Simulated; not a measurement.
**La3Te4 (I-43d): relaxation of cell and ions, by script**

What cell does La3Te4 (I-43d) relax to? The task is a relaxation of cell and ions, for La3Te4 (I-43d).

Program: an electronic-structure code, driven from Python. Level of theory: DFT r2SCAN, plane waves, PAW. These are calculated values, not measurements.

**What was measured.**

From “Physical properties of Ce3-xTe4 below room temperature”, 2012, arxiv:1207.1628, for a powder of La3Te4 at 300 K: lattice constant a 9.62603 ± 0.00005 Å.

How close the calculation comes is told below.

### Step 1. The system

The structure is cubic, space group I-43d (No. 220). The conventional cell has a = 9.619 Å, b = 9.619 Å, c = 9.619 Å, α = 90.00°, β = 90.00°, γ = 90.00°. La (site symmetry -4) has 8 Te at 3.33 Å in its first shell of neighbours. Te (site symmetry 3) is surrounded by 6 La at 3.33 Å.

la3te4.vasp, read by the script:

```text
La3Te4
1.0
  -4.80950000    4.80950000    4.80950000
   4.80950000   -4.80950000    4.80950000
   4.80950000    4.80950000   -4.80950000
La Te
6 8
Direct
   0.25000000    0.62500000    0.37500000
   0.37500000    0.25000000    0.62500000
   0.75000000    0.87500000    0.12500000
   0.12500000    0.75000000    0.87500000
   0.62500000    0.37500000    0.25000000
   0.87500000    0.12500000    0.75000000
   0.16600000    0.16600000    0.16600000
   0.83400000    0.50000000    0.00000000
   0.50000000    0.00000000    0.33400000
   0.00000000    0.83400000    0.50000000
   0.33400000    0.50000000    0.00000000
   0.66600000    0.66600000    0.66600000
   0.00000000    0.33400000    0.50000000
   0.50000000    0.00000000    0.83400000
```

### Step 2. The script

Contents of la3te4_vcrelax.py:

```python
"""Relax cell and ions of La3Te4."""

import argparse
import warnings

import dft as az
from ase import Atoms
from ase.data import atomic_numbers
from ase.io import read
from ase.neighborlist import neighbor_list
import numpy as np
import spglib

parser = argparse.ArgumentParser(description="Relax cell and ions of La3Te4.")
parser.add_argument("--kspacing", type=float, required=True, help="k-point sampling")
parser.add_argument("--width-ev", type=float, required=True, help="smearing width (eV)")
args = parser.parse_args()

def edges_and_angles(cell):
    cell = np.asarray(cell)
    a, b, c = np.linalg.norm(cell, axis=1)
    cosines = cell[1] @ cell[2] / (b * c), cell[0] @ cell[2] / (a * c), cell[0] @ cell[1] / (a * b)
    return (a, b, c, *np.degrees(np.arccos(cosines)))

warnings.simplefilter("ignore", az.DeckWarning)

atoms = read("la3te4.vasp", format="vasp")
system = az.Crystal.from_ase(atoms)

# every cell quantity that the symmetry leaves free
calculation = (
    system.calculation()
    .functional(az.Functional.R2SCAN)
    .kpoints(spacing=args.kspacing)
    .occupations(az.OccupationsMethod.COLD, width=args.width_ev)
    .relax(cell=True)
    .band_table()
)
steps = []


def collect(event):
    if event["event"] == "relax_step":
        steps.append(event["data"])


out = calculation.session().plan().execute(on_event=collect)
data = out.report
for s in steps:
    flag = "" if s["accepted"] else "  (rejected)"
    print("step %2d  E = %.5f eV  largest force component = %.4f eV/A%s" % (s["step"], s["lagrangian_ev"], s["allowed_force_max_ev_ang"], flag))

first, last = steps[0], steps[-1]
symbols = [site.symbol for site in out.lattice.sites]
print(f"energy gained {first['lagrangian_ev'] - last['lagrangian_ev']:.4f} eV in {len(steps) - 1} steps")
for label, vectors in (("before", first["cell_ang"]), ("after", out.lattice.cell_ang)):
    print(label, "a b c (A) {:.4f} {:.4f} {:.4f}  angles {:.2f} {:.2f} {:.2f}".format(*edges_and_angles(vectors)), f" V = {abs(np.linalg.det(vectors)):.3f} A^3")
print("final stress xx yy zz (GPa, compression positive):", np.round(np.diag(data["stress_gpa"]), 3) + 0.0)

fractions = [site.position_frac for site in out.lattice.sites]
numbers = [atomic_numbers[s] for s in symbols]
for tolerance in (1e-3, 1e-2, 1e-1):
    print(f"space group at {tolerance} A:", spglib.get_spacegroup((out.lattice.cell_ang, fractions, numbers), symprec=tolerance))

print("relaxed fractional positions")
for site in out.lattice.sites:
    print(f"  {site.symbol:2s}", " ".join(f"{v % 1:8.5f}" for v in np.round(site.position_frac, 5)))

final = Atoms(symbols, positions=last["positions_ang"], cell=out.lattice.cell_ang, pbc=True)
i, j, d = neighbor_list("ijd", final, 4.5)
print("neighbours within 1.1 times the shortest distance of each atom (A)")
for atom in range(len(final)):
    near = [m for m in np.argsort(d) if i[m] == atom]
    shell = [m for m in near if d[m] < 1.1 * d[near[0]]]
    print(f"{symbols[atom]}{atom} ({len(shell)}):", ", ".join(f"{symbols[j[m]]} {d[m]:.3f}" for m in shell))

print(f"free energy      {data['free_energy_ev']:.5f} eV")
print(f"per atom         {data['free_energy_ev'] / len(out.lattice.sites):.5f} eV")
print(f"SCF iterations   {data['n_iterations']}  (converged: {data['converged']})")

gap = None if "band_edges_ev" not in data else data["band_edges_ev"][1] - data["band_edges_ev"][0]
print("gap on the k mesh:", "withheld (metal, or smearing too wide to tell)" if gap is None else f"{gap:.3f} eV")
print("lowest empty less highest filled band, by band count:", round(data["gap_by_band_count_ev"], 3), "eV")
```

### Step 3. The input behind the calls

The package turns the script's settings into the engine's input:

```yaml
crystal:
  lattice:
    - [-4.8095, 4.8095, 4.8095]
    - [4.8095, -4.8095, 4.8095]
    - [4.8095, 4.8095, -4.8095]
  atoms:
    - { symbol: La, position: [0.25, 0.625, 0.375] }
    - { symbol: La, position: [0.375, 0.25, 0.625] }
    - { symbol: La, position: [0.75, 0.875, 0.125] }
    - { symbol: La, position: [0.125, 0.75, 0.875] }
    - { symbol: La, position: [0.625, 0.375, 0.25] }
    - { symbol: La, position: [0.875, 0.125, 0.75] }
    - { symbol: Te, position: [0.166, 0.166, 0.166] }
    - { symbol: Te, position: [0.834, 0.5, 0.0] }
    - { symbol: Te, position: [0.5, 0.0, 0.3340000000000001] }
    - { symbol: Te, position: [0.0, 0.834, 0.5] }
    - { symbol: Te, position: [0.33399999999999996, 0.49999999999999994, 0.0] }
    - { symbol: Te, position: [0.666, 0.666, 0.666] }
    - { symbol: Te, position: [0.0, 0.33399999999999996, 0.49999999999999994] }
    - { symbol: Te, position: [0.5, 0.0, 0.834] }
kpoints:
  mp_grid:
    kspacing: 0.25
hamiltonian:
  xc: r2scan
scf:
  occupations:
    method: cold
    width: 0.15
relax:
  cell: {}
output:
  eigenvalues: true
```

### Step 4. The run

On the command line:

```console
> python la3te4_vcrelax.py --kspacing 0.25 --width-ev 0.15
```

The program printed:

```text
step  1  E = -93572.31349 eV  largest force component = 0.2973 eV/A
step  2  E = -93572.63426 eV  largest force component = 0.0374 eV/A
step  3  E = -93572.64208 eV  largest force component = 0.0057 eV/A
step  4  E = -93572.64451 eV  largest force component = 0.0058 eV/A
energy gained 0.3310 eV in 3 steps
before a b c (A) 8.3303 8.3303 8.3303  angles 109.47 109.47 109.47  V = 445.000 A^3
after a b c (A) 8.4194 8.4194 8.4194  angles 109.47 109.47 109.47  V = 459.436 A^3
final stress xx yy zz (GPa, compression positive): [-0.038 -0.038 -0.038]
space group at 0.001 A: I-43d (220)
space group at 0.01 A: I-43d (220)
space group at 0.1 A: I-43d (220)
relaxed fractional positions
  La  0.25000  0.62500  0.37500
  La  0.37500  0.25000  0.62500
  La  0.75000  0.87500  0.12500
  La  0.12500  0.75000  0.87500
  La  0.62500  0.37500  0.25000
  La  0.87500  0.12500  0.75000
  Te  0.14900  0.14900  0.14900
  Te  0.85100  0.50000  0.00000
  Te  0.50000  0.00000  0.35100
  Te  0.00000  0.85100  0.50000
  Te  0.35100  0.50000  0.00000
  Te  0.64900  0.64900  0.64900
  Te  0.00000  0.35100  0.50000
  Te  0.50000  0.00000  0.85100
neighbours within 1.1 times the shortest distance of each atom (A)
La0 (8): Te 3.274, Te 3.274, Te 3.274, Te 3.274, Te 3.460, Te 3.460, Te 3.460, Te 3.460
La1 (8): Te 3.274, Te 3.274, Te 3.274, Te 3.274, Te 3.460, Te 3.460, Te 3.460, Te 3.460
La2 (8): Te 3.274, Te 3.274, Te 3.274, Te 3.274, Te 3.460, Te 3.460, Te 3.460, Te 3.460
La3 (8): Te 3.274, Te 3.274, Te 3.274, Te 3.274, Te 3.460, Te 3.460, Te 3.460, Te 3.460
La4 (8): Te 3.274, Te 3.274, Te 3.274, Te 3.274, Te 3.460, Te 3.460, Te 3.460, Te 3.460
La5 (8): Te 3.274, Te 3.274, Te 3.274, Te 3.274, Te 3.460, Te 3.460, Te 3.460, Te 3.460
Te6 (6): La 3.274, La 3.274, La 3.274, La 3.460, La 3.460, La 3.460
Te7 (6): La 3.274, La 3.274, La 3.274, La 3.460, La 3.460, La 3.460
Te8 (6): La 3.274, La 3.274, La 3.274, La 3.460, La 3.460, La 3.460
Te9 (6): La 3.274, La 3.274, La 3.274, La 3.460, La 3.460, La 3.460
Te10 (6): La 3.274, La 3.274, La 3.274, La 3.460, La 3.460, La 3.460
Te11 (6): La 3.274, La 3.274, La 3.274, La 3.460, La 3.460, La 3.460
Te12 (6): La 3.274, La 3.274, La 3.274, La 3.460, La 3.460, La 3.460
Te13 (6): La 3.274, La 3.274, La 3.274, La 3.460, La 3.460, La 3.460
free energy      -93572.64451 eV
per atom         -6683.76032 eV
SCF iterations   6  (converged: True)
gap on the k mesh: withheld (metal, or smearing too wide to tell)
lowest empty less highest filled band, by band count: -1.007 eV
```

Run time: 6.3 min. Hardware: 1 thread of Intel Xeon Platinum 8375C at 2.90GHz (Ice Lake), shared host; peak memory 2 GiB.

### Step 5. What the engine kept of the run

From the engine's report, whether the script printed it or not:

| item | value |
| --- | --- |
| SCF cycles in all | 29 |
| k-points solved | 8 |
| plane waves | 11849 |
| bands | 117 |
| valence electrons | 194 |
| free energy (eV) | -93572.64451 |
| Fermi level (eV) | 11.846 |
| lowest empty less highest filled level on the mesh, by band count (eV) | -1.007 |
| pressure (GPa; positive when compressed) | -0.04 |

### Step 6. Path of the relaxation

Step by step:

```
step  E - E(step 1) (eV/cell)  largest force component (eV/Å)  pressure (GPa)  volume (Å³)
   1                   0.0000                          0.2973            1.44       445.00
   2                  -0.3208                          0.0374           -0.22       461.88
   3                  -0.3286                          0.0057           -0.04       459.44
   4                  -0.3310                          0.0058           -0.04       459.44
```

Step 1 is the start. Step 4 repeats the geometry before it on a plane-wave basis chosen anew for that cell, so its energy need not be comparable with the rows above.

Lengths and angles in the start's conventional setting:

|  | before | after | change |
| --- | --- | --- | --- |
| a (Å) | 9.619 | 9.722 | +1.1 % |
| b (Å) | 9.619 | 9.722 | +1.1 % |
| c (Å) | 9.619 | 9.722 | +1.1 % |
| volume (Å³/atom) | 31.79 | 32.82 | +3.2 % |
| shortest distance (Å) | 3.326 | 3.274 | -1.6 % |
| space group (0.01 Å) | I-43d | I-43d | same |

Forces and stress were held to the start's 24 operations: a distortion of lower symmetry was not tested.

### Step 7. What came out

```
                                         quantity                                                                      value
                                      free energy                                        -93572.6445 eV (-6683.7603 eV/atom)
                          moves of the relaxation                                                                          2
energy gained (ahead of the last change of basis)                                                              23.5 meV/atom
                     last largest force component                                                                0.0058 eV/Å
                        relaxed conventional cell  a = 9.722 Å, b = 9.722 Å, c = 9.722 Å, α = 90.00°, β = 90.00°, γ = 90.00°
                           space group at the end                                                                      I-43d
```

Measured lattice constant a of La3Te4: 9.62603 Å (300 K; powder; “Physical properties of Ce3-xTe4 below room temperature”, 2012, arxiv:1207.1628). This calculation gives 9.722 Å (+1.0 %). That is the cell relaxed with r2SCAN, without thermal expansion or zero-point motion. The volume grew by 3.2 % over 2 moves, and the space group stayed I-43d. Notes:
- The mesh is modest for a metal, so energies can be off by several to tens of meV an atom and pressures by half a GPa or more; differences at equal mesh fare better.
- Energies along a relaxation are free energies. Rows at an unchanged volume are solved on a plane-wave basis chosen afresh for that cell, so the energy jumps there and such rows are no steps of the walk.
- Edges and angles that the script prints are those of the cell as typed, here a primitive one.
